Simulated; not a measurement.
**Rb: energies, forces and stress near the listed structure**

How do energy, forces, pressure and gap of Rb change under further strains and shifts, swapped elements, distortions that keep the symmetry, other functionals? Each case is one self-consistent run.

Computed with an electronic-structure code (DFT PBE, scalar-relativistic, plane waves, PAW, unless a step's input says otherwise).

1 further run of the same task is left out (set aside as unsound or not needed).

## 1. Starting point

The structure is cubic, space group Im-3m (No. 229). The conventional cell has a = 5.612 Å, b = 5.612 Å, c = 5.612 Å, α = 90.00°, β = 90.00°, γ = 90.00°.

Coordinates:

```xyz
1
Lattice="-2.8060 2.8060 2.8060 2.8060 -2.8060 2.8060 2.8060 2.8060 -2.8060" Properties=species:S:1:pos:R:3 pbc="T T T"
Rb    0.0000    0.0000    0.0000
```

The structure comes from the Crystallography Open Database.

## 2. A distortion that keeps the symmetry

Against the listed cell: strain xx, yy, zz, yz, xz, xy = -2.0, -2.0, -2.0, +0.0, +0.0, +0.0 %.

Contents of input.yaml:

```yaml
crystal:
  lattice:
    - [-2.75046926, 2.75046926, 2.75046926]
    - [2.75046926, -2.75046926, 2.75046926]
    - [2.75046926, 2.75046926, -2.75046926]
  atoms:
    - { symbol: Rb, position: [0.0, 0.0, 0.0] }
basis:
  ecutwfc: 420
kpoints:
  mp_grid: { grid: [10, 10, 10] }
hamiltonian:
  xc: pbe
scf:
  occupations: { method: gaussian, width: 0.1 }
output:
  forces: true
  stress: true
  eigenvalues: true
```

Launch:

```
$ dft run input.yaml --threads 1 --pin off --max-ram 1331MiB --backend cpu --events-out ev --progress --plain --runs-dir out
```

What it wrote (excerpt; [...] marks lines left out):

```text
Warning: RAYON_NUM_THREADS=1 ignored (pool sized by the plan → 1); use --threads N
[...]
Pseudopotentials: kind: paw
Pseudopotential: Rb, paw, valence charge 9, recommended cutoff 420 eV (normal), Rb.paw
Functional definition: PBE
[...]
Crystal: 1 atoms, lattice volume = 83.230 Å³
Basis set: ecut = 420 eV, 1601 PW (Γ), exchange–correlation on 64×64×64 points (8 copies of the dense FFT grid, shifted against one another)
Bands: 9, of which v1, the nominal top of the filled ones, is band 5 counted from 1 (4 counted from 0)
Symmetry: 48 space group operations
Space group: Im-3m (ITA 229), of the structure as read, at distance tolerance 4.4e-5 Å
k-points: 47 of 1000
[...]
SCF iter   1: F=—  HF=-3267.341512 eV  |F-HF|=—  |Δ(HF+E_count)|=         —  Δρ=1.40e-4  dr2=1.67e-5  ethr=1.77e-3  ⟨swp⟩=7.0  Hψ=3498  notcnv=0
[...]
SCF iter   6: F=-3267.342073 eV  HF=-3267.342073 eV  |F-HF|=1.69e-9  |Δ(HF+E_count)|=   4.12e-9  Δρ=2.80e-6  dr2=9.02e-9  ethr=3.53e-10  ⟨swp⟩=4.6  Hψ=2031  notcnv=0
[...]
SCF converged after 6 iterations
Free energy (F): -3267.342073 eV
[...]
E sigma→0 (E₀):  -3267.338928 eV
Entropy (-TS):   -0.006290 eV (-6.290 meV/atom)
Fermi energy:    2.339578 eV
[...]
--- Forces (eV/Å), atoms counted from 1 ---
  atom   1  Rb    -0.00000000     0.00000000    -0.00000000
[...]
--- Stress (GPa, compression-positive) ---
        0.306350       0.000000       0.000000
        0.000000       0.306350      -0.000000
        0.000000       0.000000       0.306350
  P = ⅓ Tr σ = 0.3063 GPa (3.063 kbar)
--- Band table (eV; the first three rows and the last of 47) ---
  k-point 0: bands = ["-26.5255", "-10.5577", "-10.5577", "-10.5577", "0.2408", "6.0926", "6.0926", "6.0926", "7.0888"]
[...]
```

It took 2.9 s on 1 thread of an x86-64 CPU, shared host; peak memory 0.42 GiB.

## 3. Functional and cell changed: r2SCAN

What differs from the listed cell: strain xx, yy, zz, yz, xz, xy = +4.0, +4.0, +4.0, +0.0, +0.0, +0.0 %.

Contents of input.yaml:

```yaml
crystal:
  lattice:
    - [-2.91787522, 2.91787522, 2.91787522]
    - [2.91787522, -2.91787522, 2.91787522]
    - [2.91787522, 2.91787522, -2.91787522]
  atoms:
    - { symbol: Rb, position: [0.0, 0.0, 0.0] }
basis:
  ecutwfc: 500
kpoints:
  mp_grid: { grid: [10, 10, 10] }
hamiltonian:
  xc: r2scan
scf:
  occupations: { method: gaussian, width: 0.1 }
output:
  forces: true
  stress: true
  eigenvalues: true
  populations: true
```

Launch:

```
$ dft run input.yaml --threads 1 --pin off --max-ram 1331MiB --backend cpu --events-out ev --progress --plain --runs-dir out
```

What it wrote (excerpt; [...] marks lines left out):

```text
Warning: RAYON_NUM_THREADS=1 ignored (pool sized by the plan → 1); use --threads N
[...]
[... 1 set-up line as earlier in the session ...]
Pseudopotential: Rb, paw, valence charge 9, recommended cutoff 500 eV (meta_gga), Rb.paw
Functional definition: r2SCAN
[...]
Crystal: 1 atoms, lattice volume = 99.371 Å³
Basis set: ecut = 500 eV, 2491 PW (Γ), exchange–correlation on 160×160×160 points (64 copies of the dense FFT grid, shifted against one another)
Bands: 9, of which v1, the nominal top of the filled ones, is band 5 counted from 1 (4 counted from 0)
[... 1 set-up line as earlier in the session ...]
Space group: Im-3m (ITA 229), of the structure as read, at distance tolerance 4.6e-5 Å
k-points: 47 of 1000
[...]
SCF iter   1: F=—  HF=-3277.990007 eV  |F-HF|=—  |Δ(HF+E_count)|=         —  Δρ=2.24e-3  dr2=1.79e-3  dr2_τ=5.67e-4  ethr=1.77e-3  ⟨swp⟩=7.4  Hψ=3625  notcnv=0
[...]
SCF iter   7: F=-3277.995314 eV  HF=-3277.995314 eV  |F-HF|=6.22e-9  |Δ(HF+E_count)|=   7.41e-7  Δρ=3.31e-6  dr2=3.03e-9  dr2_τ=2.24e-9  ethr=1.11e-9  ⟨swp⟩=5.9  Hψ=2586  notcnv=0
[...]
SCF converged after 7 iterations
Free energy (F): -3277.995314 eV
[...]
E sigma→0 (E₀):  -3277.992453 eV
Entropy (-TS):   -0.005724 eV (-5.724 meV/atom)
Fermi energy:    1.648058 eV
[...]
--- Forces (eV/Å), atoms counted from 1 ---
  atom   1  Rb    -0.00000000    -0.00000000     0.00000000
[...]
--- Stress (GPa, compression-positive) ---
       -0.110943      -0.000000       0.000000
       -0.000000      -0.110943       0.000000
        0.000000      -0.000000      -0.110943
  P = ⅓ Tr σ = -0.1109 GPa (-1.109 kbar)
--- Band table (eV; the first three rows and the last of 47) ---
  k-point 0: bands = ["-28.5142", "-11.9953", "-11.9953", "-11.9953", "-0.3342", "5.6728", "5.6728", "5.6728", "6.5984"]
[...]
--- Löwdin populations: 1 site ---
  site symbol       q [e]
     0     Rb      8.9570
  spilling = 0.004777 (of n_electrons = 9.000000)
```

Run time: 9.1 s. Hardware: 1 thread of an x86-64 CPU, shared host; peak memory 0.7 GiB.

By site:

```
atom  Löwdin electrons
 Rb1              8.96
```

## 4. A change within the space group

What differs from the listed cell: strain xx, yy, zz, yz, xz, xy = -3.7, -3.7, -3.7, +0.0, +0.0, +0.0 %.

Contents of input.yaml:

```yaml
crystal:
  lattice:
    - [-2.70237442, 2.70237442, 2.70237442]
    - [2.70237442, -2.70237442, 2.70237442]
    - [2.70237442, 2.70237442, -2.70237442]
  atoms:
    - { symbol: Rb, position: [0.0, 0.0, 0.0] }
basis:
  ecutwfc: 420
kpoints:
  mp_grid: { grid: [10, 10, 10] }
hamiltonian:
  xc: pbe
scf:
  occupations: { method: gaussian, width: 0.1 }
output:
  forces: true
  stress: true
  eigenvalues: true
```

Launch:

```
$ dft run input.yaml --threads 1 --pin off --max-ram 1331MiB --backend cpu --events-out ev --progress --plain --runs-dir out
```

What it wrote (excerpt; [...] marks lines left out):

```text
Warning: RAYON_NUM_THREADS=1 ignored (pool sized by the plan → 1); use --threads N
[...]
[... 3 set-up lines as earlier in the session ...]
[...]
Crystal: 1 atoms, lattice volume = 78.940 Å³
Basis set: ecut = 420 eV, 1505 PW (Γ), exchange–correlation on 64×64×64 points (8 copies of the dense FFT grid, shifted against one another)
Bands: 9, of which v1, the nominal top of the filled ones, is band 5 counted from 1 (4 counted from 0)
[... 1 set-up line as earlier in the session ...]
Space group: Im-3m (ITA 229), of the structure as read, at distance tolerance 4.3e-5 Å
k-points: 47 of 1000
[...]
SCF iter   1: F=—  HF=-3267.330513 eV  |F-HF|=—  |Δ(HF+E_count)|=         —  Δρ=1.49e-4  dr2=1.46e-5  ethr=1.77e-3  ⟨swp⟩=7.0  Hψ=3518  notcnv=0
[...]
SCF iter   6: F=-3267.330963 eV  HF=-3267.330963 eV  |F-HF|=7.72e-10  |Δ(HF+E_count)|=   4.24e-9  Δρ=2.33e-6  dr2=4.86e-9  ethr=2.73e-10  ⟨swp⟩=4.6  Hψ=2046  notcnv=0
[...]
SCF converged after 6 iterations
Free energy (F): -3267.330963 eV
[...]
E sigma→0 (E₀):  -3267.327757 eV
Entropy (-TS):   -0.006412 eV (-6.412 meV/atom)
Fermi energy:    2.592036 eV
[...]
--- Forces (eV/Å), atoms counted from 1 ---
  atom   1  Rb    -0.00000000    -0.00000000    -0.00000000
[...]
--- Stress (GPa, compression-positive) ---
        0.532211      -0.000000       0.000000
       -0.000000       0.532211      -0.000000
        0.000000      -0.000000       0.532211
  P = ⅓ Tr σ = 0.5322 GPa (5.322 kbar)
--- Band table (eV; the first three rows and the last of 47) ---
  k-point 0: bands = ["-26.2557", "-10.2799", "-10.2799", "-10.2799", "0.4169", "6.3879", "6.3879", "6.3879", "7.4244"]
[...]
```

It took 2.5 s on 1 thread of an x86-64 CPU, shared host; peak memory 0.43 GiB.

## 5. One element swapped, cell strained: Rb → Na, first probe

The change: Na takes all sites of Rb, and lengths are scaled by 0.853 as a first guess of the size; strain xx, yy, zz, yz, xz, xy = -3.4, -3.4, -3.4, +0.0, +0.0, +0.0 %.

Contents of input.yaml:

```yaml
crystal:
  lattice:
    - [-2.3106095261, 2.3106095261, 2.3106095261]
    - [2.3106095261, -2.3106095261, 2.3106095261]
    - [2.3106095261, 2.3106095261, -2.3106095261]
  atoms:
    - { symbol: Na, position: [0.0, 0.0, 0.0] }
basis:
  ecutwfc: 420
kpoints:
  mp_grid: { grid: [6, 6, 6] }
hamiltonian:
  xc: pbe
scf:
  occupations: { method: gaussian, width: 0.1 }
output:
  forces: true
  stress: true
  eigenvalues: true
```

Launch:

```
$ dft run input.yaml --threads 1 --pin off --max-ram 1331MiB --backend cpu --events-out ev --progress --plain --runs-dir out
```

What it wrote (excerpt; [...] marks lines left out):

```text
Warning: RAYON_NUM_THREADS=1 ignored (pool sized by the plan → 1); use --threads N
[...]
[... 1 set-up line as earlier in the session ...]
Pseudopotential: Na, paw, valence charge 9, recommended cutoff 420 eV (normal), Na.paw
[... 1 set-up line as earlier in the session ...]
[...]
Crystal: 1 atoms, lattice volume = 49.345 Å³
Basis set: ecut = 420 eV, 959 PW (Γ), exchange–correlation on 54×54×54 points (8 copies of the dense FFT grid, shifted against one another)
Bands: 9, of which v1, the nominal top of the filled ones, is band 5 counted from 1 (4 counted from 0)
[... 1 set-up line as earlier in the session ...]
Space group: Im-3m (ITA 229), of the structure as read, at distance tolerance 3.7e-5 Å
k-points: 16 of 216
[...]
SCF iter   1: F=—  HF=-1486.328449 eV  |F-HF|=—  |Δ(HF+E_count)|=         —  Δρ=4.17e-4  dr2=4.30e-5  ethr=1.77e-3  ⟨swp⟩=4.9  Hψ=898  notcnv=0
[...]
SCF iter   6: F=-1486.328236 eV  HF=-1486.328236 eV  |F-HF|=2.27e-13  |Δ(HF+E_count)|=  1.08e-10  Δρ=2.41e-8  dr2=1.51e-13  ethr=1.00e-12  ⟨swp⟩=2.1  Hψ=430  notcnv=0
[...]
SCF converged after 6 iterations
Free energy (F): -1486.328236 eV
[...]
E sigma→0 (E₀):  -1486.322044 eV
Entropy (-TS):   -0.012383 eV (-12.383 meV/atom)
Fermi energy:    0.704139 eV
[...]
--- Forces (eV/Å), atoms counted from 1 ---
  atom   1  Na     0.00000000    -0.00000000    -0.00000000
[...]
--- Stress (GPa, compression-positive) ---
       -1.252428       0.000000       0.000000
        0.000000      -1.252428       0.000000
        0.000000       0.000000      -1.252428
  P = ⅓ Tr σ = -1.2524 GPa (-12.524 kbar)
--- Band table (eV; the first three rows and the last of 16) ---
  k-point 0: bands = ["-52.5706", "-24.4814", "-24.4814", "-24.4814", "-2.0392", "10.6828", "10.6828", "10.6828", "11.5414"]
[...]
```

Wall time 0.75 s (1 thread of an x86-64 CPU, shared host); peak memory 0.37 GiB.

## 6. Substitution of an element, cell strained: Rb → Na

Edit input.yaml of step 5 so:

```diff
@@ -10,3 +10,3 @@
 kpoints:
-  mp_grid: { grid: [6, 6, 6] }
+  mp_grid: { grid: [14, 14, 14] }
 hamiltonian:
@@ -19 +19,2 @@
   eigenvalues: true
+  populations: true
```

Launch:

```
$ dft run input.yaml --threads 1 --pin off --max-ram 1331MiB --backend cpu --events-out ev --progress --plain --runs-dir out
```

What it wrote (excerpt; [...] marks lines left out):

```text
Warning: RAYON_NUM_THREADS=1 ignored (pool sized by the plan → 1); use --threads N
[...]
[... 3 set-up lines as earlier in the session ...]
[...]
Crystal: 1 atoms, lattice volume = 49.345 Å³
Basis set: ecut = 420 eV, 959 PW (Γ), exchange–correlation on 54×54×54 points (8 copies of the dense FFT grid, shifted against one another)
Bands: 9, of which v1, the nominal top of the filled ones, is band 5 counted from 1 (4 counted from 0)
[... 2 set-up lines as earlier in the session ...]
k-points: 104 of 2744
[...]
SCF iter   1: F=—  HF=-1486.353681 eV  |F-HF|=—  |Δ(HF+E_count)|=         —  Δρ=4.18e-4  dr2=4.43e-5  ethr=1.77e-3  ⟨swp⟩=4.9  Hψ=5928  notcnv=0
[...]
SCF iter   6: F=-1486.353451 eV  HF=-1486.353451 eV  |F-HF|=6.19e-10  |Δ(HF+E_count)|=   4.86e-9  Δρ=7.39e-7  dr2=2.50e-10  ethr=5.67e-11  ⟨swp⟩=3.2  Hψ=3156  notcnv=0
[...]
SCF converged after 6 iterations
Free energy (F): -1486.353451 eV
[...]
E sigma→0 (E₀):  -1486.351782 eV
Entropy (-TS):   -0.003337 eV (-3.337 meV/atom)
Fermi energy:    0.663351 eV
[...]
--- Forces (eV/Å), atoms counted from 1 ---
  atom   1  Na     0.00000000     0.00000000    -0.00000000
[...]
--- Stress (GPa, compression-positive) ---
       -1.318905      -0.000000       0.000000
       -0.000000      -1.318905       0.000000
       -0.000000       0.000000      -1.318905
  P = ⅓ Tr σ = -1.3189 GPa (-13.189 kbar)
--- Band table (eV; the first three rows and the last of 104) ---
  k-point 0: bands = ["-52.5699", "-24.4807", "-24.4807", "-24.4807", "-2.0390", "10.6830", "10.6830", "10.6830", "11.5416"]
[...]
--- Löwdin populations: 1 site ---
  site symbol       q [e]
     0     Na      8.9615
  spilling = 0.004281 (of n_electrons = 9.000000)
```

Run time: 2.8 s. Hardware: 1 thread of an x86-64 CPU, shared host; peak memory 0.42 GiB.

By site:

```
atom  Löwdin electrons
 Na1              8.96
```

(Part 1 of 2 ends here.)
